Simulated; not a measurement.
# NaTl: stress in a strained cell

NaTl is deformed so: equal xx and yy strain of -1 %. What stress and forces result, by LAPW, PAW and all-electron datasets made for the crystal?

Computed with an electronic-structure code (DFT PBEsol, scalar-relativistic, unless a step's input says otherwise).

## Step 1: The structure to begin with

It takes space group Fd-3m (No. 227, cubic). The conventional cell has a = 7.471 Å, b = 7.471 Å, c = 7.471 Å, α = 90.00°, β = 90.00°, γ = 90.00°. Na (site symmetry -43m) has 4 Na at 3.23 Å and 4 Tl at 3.23 Å in its first shell of neighbours. Tl (site symmetry -43m) has 4 Na at 3.23 Å and 4 Tl at 3.23 Å in its first shell of neighbours.

As a file:

```xyz
4
Lattice="0.0000 3.7353 3.7353 3.7353 0.0000 3.7353 3.7353 3.7353 0.0000" Properties=species:S:1:pos:R:3 pbc="T T T"
Na    3.7353    3.7353    3.7353
Na    5.6030    5.6030    5.6029
Tl    0.0000    0.0000    0.0000
Tl    1.8677    1.8677    1.8677
```

Atoms are numbered in the order of the input: Na1, Na2, Tl3, Tl4.

## Step 2: The deformed structure

Space group Fd-3m before, I4_1/amd after.

## Step 3: Full-potential LAPW

Input file input.yaml:

```yaml
crystal:
  lattice:
    - [0.0, 3.697947, 3.7353]
    - [3.697947, 0.0, 3.7353]
    - [3.697947, 3.697947, 0.0]
  atoms:
    - { symbol: Na, position: [0.5, 0.5, 0.5] }
    - { symbol: Na, position: [0.75, 0.75, 0.75] }
    - { symbol: Tl, position: [0.0, 0.0, 0.0] }
    - { symbol: Tl, position: [0.25, 0.25, 0.25] }
kpoints:
  mp_grid: { grid: [10, 10, 10] }
  band_path:
    path:
      - [0.0, 0.0, 0.0]
      - [0.0, 0.5, 0.5]
      - [0.25, 0.75, 0.5]
      - [0.0, 0.5, 0.0]
      - [0.0, 0.0, 0.0]
      - [0.5, 0.5, 0.0]
      - [0.3725125, 0.6274875, 0.0]
      - [-0.3725125, 0.3725125, 0.0]
      - [0.0, 0.0, 0.0]
    npoints: 5
scf:
  occupations: { method: fermi_dirac, width: 0.05 }
hamiltonian:
  xc: pbesol
  pseudopotentials: { kind: all_electron, lapw: { basis_error: 0.001 } }
output:
  forces: true
  stress: true
  eigenvalues: true
```

On the command line:

```sh
> dft run input.yaml --threads 1 --pin off --max-ram 4096MiB --backend cpu --events-out ev --progress --plain --runs-dir out
```

The log of the run, cut to the lines that bear on the results:

```text
LAPW: plane waves up to 7.118 Å⁻¹, error target 1.0e-3 eV per atom; small_component_spin mean_spin; Na in spheres of 1.607 Å, 9 of its electrons in bands, Dirac shells []; Tl in spheres of 1.607 Å, 35 of its electrons in bands, Dirac shells []
[...]
Pseudopotentials: kind: all_electron
Pseudopotential: Na, LAPW, valence charge 9, Koelling and Harmon's equation, gaussian nucleus
Pseudopotential: Tl, LAPW, valence charge 35, Koelling and Harmon's equation, gaussian nucleus
Functional definition: PBEsol
[...]
Crystal: 4 atoms, lattice volume = 102.159 Å³
Basis set: ecut = 193.03855803096928 eV, 609 PW (Γ), exchange–correlation at level 2
Bands: 53, of which v1, the nominal top of the filled ones, is band 44 counted from 1 (43 counted from 0)
Symmetry: 16 space group operations
Space group: I41/amd (ITA 141), of the structure as read, at distance tolerance 4.7e-5 Å
k-points: 102 of 1000
[...]
SCF iter   1: F=—  HF=-1110075.313841 eV  |F-HF|=—  |Δ(HF+E_count)|=         —  Δρ=8.20e-3  dr2=1.35e-1  ethr=1.53e-4  ⟨swp⟩=3.0  Hψ=33816  notcnv=0
[...]
the basis was enlarged: its passes take 54.9 KiB over the memory plan, 1 of 1 planned eigensolver slots
[...]
SCF iter  10: F=-1110075.160671 eV  HF=-1110075.160671 eV  |F-HF|=4.66e-10  |Δ(HF+E_count)|=   4.84e-8  Δρ=6.60e-6  dr2=6.75e-8  ethr=4.68e-10  ⟨swp⟩=2.1  Hψ=15969  notcnv=0
[...]
NSCF: frozen V_eff on 41 k-points
SCF converged after 10 iterations
Free energy (F): -1110075.160671 eV
[...]
E sigma→0 (E₀):  -1110075.156274 eV
Entropy (-TS):   -0.008795 eV (-2.199 meV/atom)
Fermi energy:    10.654521 eV
[...]
--- Forces (eV/Å), atoms counted from 1 ---
  atom   1  Na     0.00000000     0.00000000     0.00000000
  atom   2  Na     0.00000000     0.00000000     0.00000000
  atom   3  Tl     0.00000000     0.00000000     0.00000000
  atom   4  Tl     0.00000000     0.00000000     0.00000000
[...]
--- Stress (GPa, compression-positive) ---
        0.607787       0.000000       0.000000
        0.000000       0.607787       0.000000
        0.000000       0.000000       0.541725
  P = ⅓ Tr σ = 0.5858 GPa (5.858 kbar)
--- Band table (eV; the first three rows and the last of 102) ---
[...]
```

It took 59 s on 1 thread of Intel Xeon 6975P-C (Granite Rapids), shared host; peak memory 0.94 GiB.

In short: pressure 0.59 GPa; no gap.

## Step 4: Frozen-core PAW

Input file input.yaml:

```yaml
crystal:
  lattice:
    - [0.0, 3.697947, 3.7353]
    - [3.697947, 0.0, 3.7353]
    - [3.697947, 3.697947, 0.0]
  atoms:
    - { symbol: Na, position: [0.5, 0.5, 0.5] }
    - { symbol: Na, position: [0.75, 0.75, 0.75] }
    - { symbol: Tl, position: [0.0, 0.0, 0.0] }
    - { symbol: Tl, position: [0.25, 0.25, 0.25] }
kpoints:
  mp_grid: { grid: [10, 10, 10] }
scf:
  occupations: { method: fermi_dirac, width: 0.05 }
hamiltonian:
  xc: pbesol
  pseudopotentials: { kind: paw }
output:
  forces: true
  stress: true
  eigenvalues: true
  efg: { contact_densities: true }
```

On the command line:

```sh
> dft run input.yaml --threads 1 --pin off --max-ram 4096MiB --backend cpu --events-out ev --progress --plain --runs-dir out
```

The log of the run, cut to the lines that bear on the results:

```text
Tl: output.efg is read without spin–orbit coupling, which moves field gradients at and beside such atoms by some per cent and up to a factor of two; PAW files take it under magnetization.noncollinear and magnetization.spin_orbit
[...]
Pseudopotentials: kind: paw
Pseudopotential: Na, paw, valence charge 9, recommended cutoff 420 eV (normal)
Pseudopotential: Tl, paw, valence charge 13, recommended cutoff 420 eV (normal)
[... 1 set-up line as earlier in the session ...]
[...]
Crystal: 4 atoms, lattice volume = 102.159 Å³
Basis set: ecut = 420 eV, 2005 PW (Γ), exchange–correlation on 72×72×72 points (8 copies of the dense FFT grid, shifted against one another)
Bands: 27, of which v1, the nominal top of the filled ones, is band 22 counted from 1 (21 counted from 0)
[... 2 set-up lines as earlier in the session ...]
k-points: 102 of 1000
[...]
--- Stress (GPa, compression-positive) ---
        0.608580       0.000000       0.000000
        0.000000       0.608580       0.000000
        0.000000       0.000000       0.542614
  P = ⅓ Tr σ = 0.5866 GPa (5.866 kbar)
--- PAW observables at the nuclei: V_zz in 10²¹ V/m², potentials from the cell's mean, atoms counted from 1 ---
  atom   1  Na V_zz =    +0.020870   η = 0.0000   by run symmetry: allowed
            electrostatic potential = -980.294390 V   contact ρ = 5877.655288 e/Å³
  atom   2  Na V_zz =    +0.020870   η = 0.0000   by run symmetry: allowed
            electrostatic potential = -980.294390 V   contact ρ = 5877.655288 e/Å³
  atom   3  Tl V_zz =    +0.317988   η = 0.0000   by run symmetry: allowed
            electrostatic potential = -17130.478826 V   contact ρ = 15264421.471229 e/Å³
  atom   4  Tl V_zz =    +0.317988   η = 0.0000   by run symmetry: allowed
            electrostatic potential = -17130.478826 V   contact ρ = 15264421.471229 e/Å³
--- Band table (eV; the first three rows and the last of 102) ---
[... band rows left out ...]
[...]
```

It took 7.9 s on 1 thread of Intel Xeon 6975P-C (Granite Rapids), shared host; peak memory 0.58 GiB.

In short: pressure 0.59 GPa; no gap; Vzz Na1 0.02 (η = 0.00), Tl3 0.32 (η = 0.00) (10²¹ V/m²).

## Step 5: All-electron PAW on datasets made for the crystal

input.yaml, as its differences from that of step 4:

```diff
@@ -16,3 +16,3 @@
   xc: pbesol
-  pseudopotentials: { kind: paw }
+  pseudopotentials: { kind: all_electron, datasets: crystal }
 output:
```

On the command line:

```sh
> dft run input.yaml --threads 1 --pin off --max-ram 4096MiB --backend cpu --events-out ev --progress --plain --runs-dir out
```

The log of the run, cut to the lines that bear on the results:

```text
[...]
Tl: output.efg is read without spin–orbit coupling, which moves field gradients at and beside such atoms by some per cent and up to a factor of two; PAW files take it under magnetization.noncollinear and magnetization.spin_orbit
[...]
[... 1 set-up line as earlier in the session ...]
Pseudopotential: Na, paw, valence charge 9, recommended cutoff 240 eV (normal), Koelling and Harmon's equation, gaussian nucleus
Pseudopotential: Tl, paw, valence charge 13, recommended cutoff 240 eV (normal), Koelling and Harmon's equation, gaussian nucleus
[... 1 set-up line as earlier in the session ...]
[...]
Crystal: 4 atoms, lattice volume = 102.159 Å³
Basis set: ecut = 240 eV, 869 PW (Γ), exchange–correlation on 54×54×54 points (8 copies of the dense FFT grid, shifted against one another)
Bands: 27, of which v1, the nominal top of the filled ones, is band 22 counted from 1 (21 counted from 0)
[...]
--- Stress (GPa, compression-positive) ---
        0.605833       0.000000       0.000000
        0.000000       0.605833       0.000000
        0.000000       0.000000       0.539866
  P = ⅓ Tr σ = 0.5838 GPa (5.838 kbar)
--- PAW observables at the nuclei: V_zz in 10²¹ V/m², potentials from the cell's mean, atoms counted from 1 ---
  atom   1  Na V_zz =    +0.023223   η = 0.0000   by run symmetry: allowed
            electrostatic potential = -979.291838 V   contact ρ = 5880.476507 e/Å³
  atom   2  Na V_zz =    +0.023223   η = 0.0000   by run symmetry: allowed
            electrostatic potential = -979.291838 V   contact ρ = 5880.476507 e/Å³
  atom   3  Tl V_zz =    +0.314601   η = 0.0000   by run symmetry: allowed
            electrostatic potential = -17127.544225 V   contact ρ = 15254206.025227 e/Å³
  atom   4  Tl V_zz =    +0.314601   η = 0.0000   by run symmetry: allowed
            electrostatic potential = -17127.544225 V   contact ρ = 15254206.025227 e/Å³
--- Band table (eV; the first three rows and the last of 102) ---
[... band rows left out ...]
[...]
```

It took 17 s on 1 thread of Intel Xeon 6975P-C (Granite Rapids), shared host; peak memory 0.79 GiB.

In short: pressure 0.58 GPa; no gap; Vzz Na1 0.02 (η = 0.00), Tl3 0.31 (η = 0.00) (10²¹ V/m²).

## Step 6: Side by side

Stress (GPa, compression positive):

```
          method    xx    yy    zz    yz    xz    xy
            LAPW  0.61  0.61  0.54  0.00  0.00  0.00
             PAW  0.61  0.61  0.54  0.00  0.00  0.00
crystal datasets  0.61  0.61  0.54  0.00  0.00  0.00
```

| method | pressure (GPa) | Vzz Na1 (10²¹ V/m²) | Vzz Tl3 (10²¹ V/m²) | SCF cycles, by the record's count |
| --- | --- | --- | --- | --- |
| LAPW | 0.59 | – | – | 10 |
| PAW | 0.59 | 0.02 | 0.32 | 7 |
| crystal datasets | 0.58 | 0.02 | 0.31 | 9 |

## Step 7: Summary of results

| quantity | value |
| --- | --- |
| pressure | LAPW 0.59, PAW 0.59, crystal datasets 0.58 GPa |
| largest shear or deviatoric stress (LAPW) | 0.04 GPa |

In words: The largest part of the stress beyond the pressure is 0.04 GPa in size, in the zz component; the atoms are carried along and not relaxed. No run of the undeformed cell stands beside it, so pressure and stress hold what the given cell had before the change, as far as its symmetry allows. PAW: stress within 0.01 GPa of LAPW. Crystal datasets: stress within 0.01 GPa of LAPW. Spin-orbit coupling is left out, though the cell holds Tl; in elements this heavy it can shift bands and gaps by tenths of an eV.
